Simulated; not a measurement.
# BeGeH2 (singlet): density functionals in def2-QZVPP

What do functionals of several rungs give for BeGeH2 (singlet)?

Method: def2-QZVPP, all electrons in the functionals, frozen cores in the correlation of double hybrids and RPA; program: unnamed code, Gaussian basis.

Plan: PBE, BLYP, r2SCAN, B97M-V, PBE0, B3LYP, wB97M-V, B2PLYP.

2 further runs of the same task are left out: 2 set aside as unsound or not needed.

## Step 1: The system

The geometry is a PBE0/def2-TZVP stationary point (not a proven minimum). No spin-orbit coupling is included. The filled d shell of Ge may be among the frozen orbitals whatever the setting's name suggests; the logs give the count.

4 atoms, charge 0, spin multiplicity 1.

Atoms are counted from 1 here; the program's logs count them from 0.

Bond lengths: Ge1–Be2 2.025 Å, Ge1–H3 1.752 Å, Ge1–H4 1.752 Å, Be2–H3 1.547 Å, Be2–H4 1.547 Å. Angles: Be2–Ge1–H3 47.7°, Be2–Ge1–H4 47.7°, H3–Ge1–H4 72.3°, Ge1–Be2–H3 56.9°, Ge1–Be2–H4 56.9°, H3–Be2–H4 83.8°, Ge1–H3–Be2 75.4°, Ge1–H4–Be2 75.4°.

No dispersion term is added; B97M-V, wB97M-V hold VV10 nonlocal correlation. B3LYP takes the VWN-RPA correlation.

## Step 2: PBE (unrestricted)

in.yaml reads:

```yaml
crystal:
  periodic: [false, false, false]
  atoms:
    - {symbol: Ge, position_ang: [0.003962, 0.000000, 0.247263]}
    - {symbol: Be, position_ang: [-0.182660, 0.000000, -1.769424]}
    - {symbol: H, position_ang: [0.673838, -1.033158, -0.999463]}
    - {symbol: H, position_ang: [0.673838, 1.033158, -0.999463]}
basis:
  gaussian: {orbitals: "def2-QZVPP.json"}
magnetization: {spin_polarized: true, initial_magnetization: 0}
hamiltonian: {xc: {name: PBE}}
output: {orbitals: {seedname: orbitals}}
```

The run is started by

```sh
$ dft run in.yaml --threads 1 --pin off --events-out ev --progress --plain --max-ram 2393MiB
```

Standard output:

```text
Functional definition: PBE
  name "PBE"
  cite "Perdew, Burke & Ernzerhof, Phys. Rev. Lett. 77, 3865 (1996) doi:10.1103/PhysRevLett.77.3865"
  parent pbe
  parameter kappa = 0.804
  parameter beta = 0.06672455060314922
  exchange = pbe_x(kappa = kappa, mu = beta*pi^2/3)
  correlation = pbe_c(beta = beta)
797 factors; their error is unknown
mean field evaluation 1: about -56939.0778 eV, gradient 2.1e1 eV
mean field evaluation 2: about -56934.1513 eV, gradient 2.8e1 eV
mean field evaluation 4: about -56941.6167 eV, gradient 1.9e0 eV
mean field evaluation 8: about -56941.6772 eV, gradient 4.9e-2 eV
mean field evaluation 16: about -56941.6685 eV, gradient 1.0e-5 eV
mean field evaluation 32: about -56940.6408 eV, gradient 2.5e0 eV
mean field evaluation 64: about -56940.6255 eV, gradient 3.6e0 eV
mean field -56941.68147246 eV, -2092.5681976551 hartree, gradient 2.1e-5 eV, S^2 0.181654; 6 other end points of the search recorded, 0 dependent functions left out
reference -56941.68151069 eV, -2092.5681990598 hartree; 19, 19 occupied and 166, 166 virtual orbitals, 797 factors
Total energy: -56941.68151069 eV, -2092.5681990598 hartree
```

It took 21 s on 1 thread of Arm Neoverse V2, shared host; peak memory 0.36 GiB.

From the report: ⟨S²⟩ of the determinant 0.182 (pure singlet: 0.00).

## Step 3: BLYP (unrestricted)

in.yaml, as its differences from that of step 2:

```diff
@@ -10,3 +10,2 @@
 magnetization: {spin_polarized: true, initial_magnetization: 0}
-hamiltonian: {xc: {name: PBE}}
-output: {orbitals: {seedname: orbitals}}
+hamiltonian: {xc: {name: BLYP}}
```

Same command.

Standard output (excerpt; [...] marks lines left out):

```text
Functional definition: BLYP
  name "BLYP"
  cite "Becke, Phys. Rev. A 38, 3098 (1988) doi:10.1103/PhysRevA.38.3098"
  cite "Lee, Yang & Parr, Phys. Rev. B 37, 785 (1988) doi:10.1103/PhysRevB.37.785"
[...]
797 factors; their error is unknown
[...]
mean field -56952.59333225 eV, -2092.9692011059 hartree, gradient 3.8e-6 eV, S^2 0.066298; 6 other end points of the search recorded, 0 dependent functions left out
reference -56952.59360026 eV, -2092.9692109551 hartree; 19, 19 occupied and 166, 166 virtual orbitals, 797 factors
Total energy: -56952.59360026 eV, -2092.9692109551 hartree
```

It took 30 s on 1 thread of Arm Neoverse V2, shared host; peak memory 0.4 GiB.

From the report: ⟨S²⟩ of the determinant 0.066 (pure singlet: 0.00).

## Step 4: r2SCAN (unrestricted)

in.yaml, as its differences from that of step 3:

```diff
@@ -10,2 +10,2 @@
 magnetization: {spin_polarized: true, initial_magnetization: 0}
-hamiltonian: {xc: {name: BLYP}}
+hamiltonian: {xc: {name: r2SCAN}}
```

The command is unchanged.

Standard output (excerpt; [...] marks lines left out):

```text
Functional definition: r2SCAN
  name "r2SCAN"
  cite "Furness, Kaplan, Ning, Perdew & Sun, J. Phys. Chem. Lett. 11, 8208 (2020) doi:10.1021/acs.jpclett.0c02405"
  cite "Furness, Kaplan, Ning, Perdew & Sun, J. Phys. Chem. Lett. 11, 9248 (2020) doi:10.1021/acs.jpclett.0c03077"
  parent r2scan
[...]
797 factors; their error is unknown
[...]
mean field -56950.46904162 eV, -2092.8911348652 hartree, gradient 1.5e-5 eV, S^2 0.383769; 4 other end points of the search recorded, 0 dependent functions left out
reference -56950.46906102 eV, -2092.8911355781 hartree; 19, 19 occupied and 166, 166 virtual orbitals, 797 factors
Total energy: -56950.46906102 eV, -2092.8911355781 hartree
```

It took 31 s on 1 thread of Arm Neoverse V2, shared host; peak memory 0.38 GiB.

From the report: ⟨S²⟩ of the determinant 0.384 (pure singlet: 0.00).

## Step 5: B97M-V (unrestricted)

in.yaml, as its differences from that of step 4:

```diff
@@ -10,2 +10,2 @@
 magnetization: {spin_polarized: true, initial_magnetization: 0}
-hamiltonian: {xc: {name: r2SCAN}}
+hamiltonian: {xc: {name: B97M-V}}
```

The command is unchanged.

Standard output (excerpt; [...] marks lines left out):

```text
Functional definition: B97M-V
  name "B97M-V"
  cite "Mardirossian & Head-Gordon, J. Chem. Phys. 142, 074111 (2015) doi:10.1063/1.4907719"
  cite "Becke, J. Chem. Phys. 107, 8554 (1997) doi:10.1063/1.475007"
  cite "Vydrov & Van Voorhis, J. Chem. Phys. 133, 244103 (2010) doi:10.1063/1.3521275"
  # Of w^i u^j: cxij and so on, Table III.
[...]
  gx(w, u) = cx00 + cx01*u + cx02*u^2 + (cx10 + cx11*u)*w
  gss(w, u) = css00 + css02*u^2 + css10*w + (css32*w^3 + css42*w^4)*u^2
  gos(w, u) = cos00 + cos01*u + cos03*u^3 + cos10*w + cos32*w^3*u^2
[...]
      + integral(e_c_pw_mod_opposite_spin*gos(b97_w_opposite, b97_u_opposite)) + vv10(b, c)
797 factors; their error is unknown
[...]
mean field -56941.03663178 eV, -2092.5445001972 hartree, gradient 5.5e-5 eV, S^2 0.132917; 3 other end points of the search recorded, 0 dependent functions left out
reference -56941.03668742 eV, -2092.5445022419 hartree; 19, 19 occupied and 166, 166 virtual orbitals, 797 factors
Total energy: -56941.03668742 eV, -2092.5445022419 hartree
```

Wall time 51 s (1 thread of Arm Neoverse V2, shared host); peak memory 0.45 GiB.

From the report: ⟨S²⟩ of the determinant 0.133 (pure singlet: 0.00).

## Step 6: PBE0 (unrestricted)

in.yaml, as its differences from that of step 5:

```diff
@@ -10,2 +10,3 @@
 magnetization: {spin_polarized: true, initial_magnetization: 0}
-hamiltonian: {xc: {name: B97M-V}}
+hamiltonian: {xc: {name: PBE0}}
+output: {orbitals: {seedname: orbitals}}
```

Same command.

Standard output:

```text
Functional definition: PBE0
  name "PBE0"
  cite "Adamo & Barone, J. Chem. Phys. 110, 6158 (1999) doi:10.1063/1.478522"
  cite "Perdew, Burke & Ernzerhof, Phys. Rev. Lett. 77, 3865 (1996) doi:10.1103/PhysRevLett.77.3865"
  parent pbe
  parameter a = 0.25
  parameter kappa = 0.804
  parameter beta = 0.06672455060314922
  exchange = (1 - a)*pbe_x(kappa = kappa, mu = beta*pi^2/3) + a*exact_x
  correlation = pbe_c(beta = beta)
844 factors; their error is unknown
mean field evaluation 1: about -56941.7180 eV, gradient 1.5e1 eV
mean field evaluation 2: about -56941.9455 eV, gradient 1.3e1 eV
mean field evaluation 4: about -56942.8916 eV, gradient 1.2e0 eV
mean field evaluation 8: about -56943.0415 eV, gradient 3.1e-1 eV
mean field evaluation 16: about -56943.0415 eV, gradient 4.1e-5 eV
mean field evaluation 32: about -56942.9825 eV, gradient 1.2e0 eV
mean field -56943.07929456 eV, -2092.6195666697 hartree, gradient 2.1e-5 eV, S^2 0.301850; 3 other end points of the search recorded, 0 dependent functions left out
reference -56943.07932409 eV, -2092.6195677547 hartree; 19, 19 occupied and 166, 166 virtual orbitals, 844 factors
Total energy: -56943.07932409 eV, -2092.6195677547 hartree
```

Wall time 16 s (1 thread of Arm Neoverse V2, shared host); peak memory 0.41 GiB.

From the report: ⟨S²⟩ of the determinant 0.302 (pure singlet: 0.00).

## Step 7: B3LYP (unrestricted)

in.yaml, as its differences from that of step 6:

```diff
@@ -10,3 +10,2 @@
 magnetization: {spin_polarized: true, initial_magnetization: 0}
-hamiltonian: {xc: {name: PBE0}}
-output: {orbitals: {seedname: orbitals}}
+hamiltonian: {xc: {name: B3LYP}}
```

Same command.

Standard output (excerpt; [...] marks lines left out):

```text
Functional definition: B3LYP
  name "B3LYP"
  cite "Stephens, Devlin, Chabalowski & Frisch, J. Phys. Chem. 98, 11623 (1994) doi:10.1021/j100096a001"
  cite "Becke, Phys. Rev. A 38, 3098 (1988) doi:10.1103/PhysRevA.38.3098"
  cite "Lee, Yang & Parr, Phys. Rev. B 37, 785 (1988) doi:10.1103/PhysRevB.37.785"
  cite "Vosko, Wilk & Nusair, Can. J. Phys. 58, 1200 (1980) doi:10.1139/p80-159"
[...]
844 factors; their error is unknown
[...]
mean field -56952.61247737 eV, -2092.9699046760 hartree, gradient 2.2e-5 eV, S^2 0.165740; 3 other end points of the search recorded, 0 dependent functions left out
reference -56952.61268008 eV, -2092.9699121254 hartree; 19, 19 occupied and 166, 166 virtual orbitals, 844 factors
Total energy: -56952.61268008 eV, -2092.9699121254 hartree
```

Wall time 22 s (1 thread of Arm Neoverse V2, shared host); peak memory 0.52 GiB.

From the report: ⟨S²⟩ of the determinant 0.166 (pure singlet: 0.00).

## Step 8: wB97M-V (unrestricted)

in.yaml, as its differences from that of step 7:

```diff
@@ -10,2 +10,3 @@
 magnetization: {spin_polarized: true, initial_magnetization: 0}
-hamiltonian: {xc: {name: B3LYP}}
+hamiltonian: {xc: {name: wB97M-V}}
+output: {orbitals: {seedname: orbitals}}
```

The command is unchanged.

Standard output (excerpt; [...] marks lines left out):

```text
Functional definition: wB97M-V
  name "wB97M-V"
  cite "Mardirossian & Head-Gordon, J. Chem. Phys. 144, 214110 (2016) doi:10.1063/1.4952647"
  cite "Becke, J. Chem. Phys. 107, 8554 (1997) doi:10.1063/1.475007"
  cite "Vydrov & Van Voorhis, J. Chem. Phys. 133, 244103 (2010) doi:10.1063/1.3521275"
  # Of w^i u^j: cxij and so on, Table III.
[...]
  gx(w, u) = 1 - cx + cx01*u + cx10*w
  gss(w, u) = css00 + css04*u^4 + css10*w + css20*w^2 + css43*w^4*u^3
  gos(w, u) = cos00 + cos10*w + (cos20 + cos21*u)*w^2 + (cos60 + cos61*u)*w^6
[...]
      + integral(e_c_pw_mod_opposite_spin*gos(b97_w_opposite, b97_u_opposite)) + vv10(b, c)
832 factors; their error is unknown
206 factors; integrals over basis functions are off by at most 3.7e-5 eV
[...]
mean field -56947.26194201 eV, -2092.7732761285 hartree, gradient 1.3e-5 eV, S^2 0.000000; 1 other end points of the search recorded, 0 dependent functions left out
reference -56947.26198611 eV, -2092.7732777489 hartree; 19, 19 occupied and 166, 166 virtual orbitals, 832 factors
Total energy: -56947.26198611 eV, -2092.7732777489 hartree
```

Run time: 58 s. Hardware: 1 thread of Arm Neoverse V2, shared host; peak memory 0.7 GiB.

From the report: ⟨S²⟩ of the determinant 0.000 (pure singlet: 0.00).

## Step 9: B2PLYP (unrestricted)

in.yaml, as its differences from that of step 8:

```diff
@@ -10,3 +10,3 @@
 magnetization: {spin_polarized: true, initial_magnetization: 0}
-hamiltonian: {xc: {name: wB97M-V}}
-output: {orbitals: {seedname: orbitals}}
+hamiltonian: {xc: {name: B2PLYP}}
+correlation: {electrons: outside_noble_gas}
```

Same command.

Standard output (excerpt; [...] marks lines left out):

```text
Functional definition: B2PLYP
  name "B2PLYP"
  cite "Grimme, J. Chem. Phys. 124, 034108 (2006) doi:10.1063/1.2148954"
  cite "Becke, Phys. Rev. A 38, 3098 (1988) doi:10.1103/PhysRevA.38.3098"
  cite "Lee, Yang & Parr, Phys. Rev. B 37, 785 (1988) doi:10.1103/PhysRevB.37.785"
[...]
1164 factors; integrals over basis functions are off by at most 6.8e-4 eV
[...]
mean field -56937.52146856 eV, -2092.4153203314 hartree, gradient 3.3e-6 eV, S^2 0.466828; 4 other end points of the search recorded, 0 dependent functions left out
15 core orbitals not correlated: weight in the atoms' cores, before any rotation towards them, 0.999 or more for the frozen orbitals, at most 0.000 for the correlated occupied ones
reference -56937.52159612 eV, -2092.4153250191 hartree; 4, 4 occupied and 166, 166 virtual orbitals, 1164 factors
second order -5.61876432 eV of doubles, -0.00000000 eV of singles
Total energy: -56939.03866249 eV, -2092.4710761797 hartree
```

It took 33 s on 1 thread of Arm Neoverse V2, shared host; peak memory 0.48 GiB.

From the report: ⟨S²⟩ of the determinant 0.467 (pure singlet: 0.00).

## Step 10: Side by side

```csv
functional,energy (eV),⟨S²⟩,time
PBE,-56941.6815,0.182,21 s
BLYP,-56952.5936,0.066,30 s
r2SCAN,-56950.4691,0.384,31 s
B97M-V,-56941.0367,0.133,51 s
PBE0,-56943.0793,0.302,16 s
B3LYP,-56952.6127,0.166,22 s
wB97M-V,-56947.2620,0.000,58 s
B2PLYP,-56939.0387,0.467,33 s
```

Orbital levels of the runs that wrote orbitals: PBE HOMO -4.90, LUMO -3.83 eV; PBE0 HOMO -5.72, LUMO -3.10 eV; wB97M-V HOMO -7.43, LUMO -1.33 eV.

## Step 11: Outcome

```
                quantity                    value
spread of total energies                  13.6 eV
       quickest, slowest  PBE0 16 s, wB97M-V 58 s
```

Total energies of different functionals can't be ranked; only differences within one functional count.
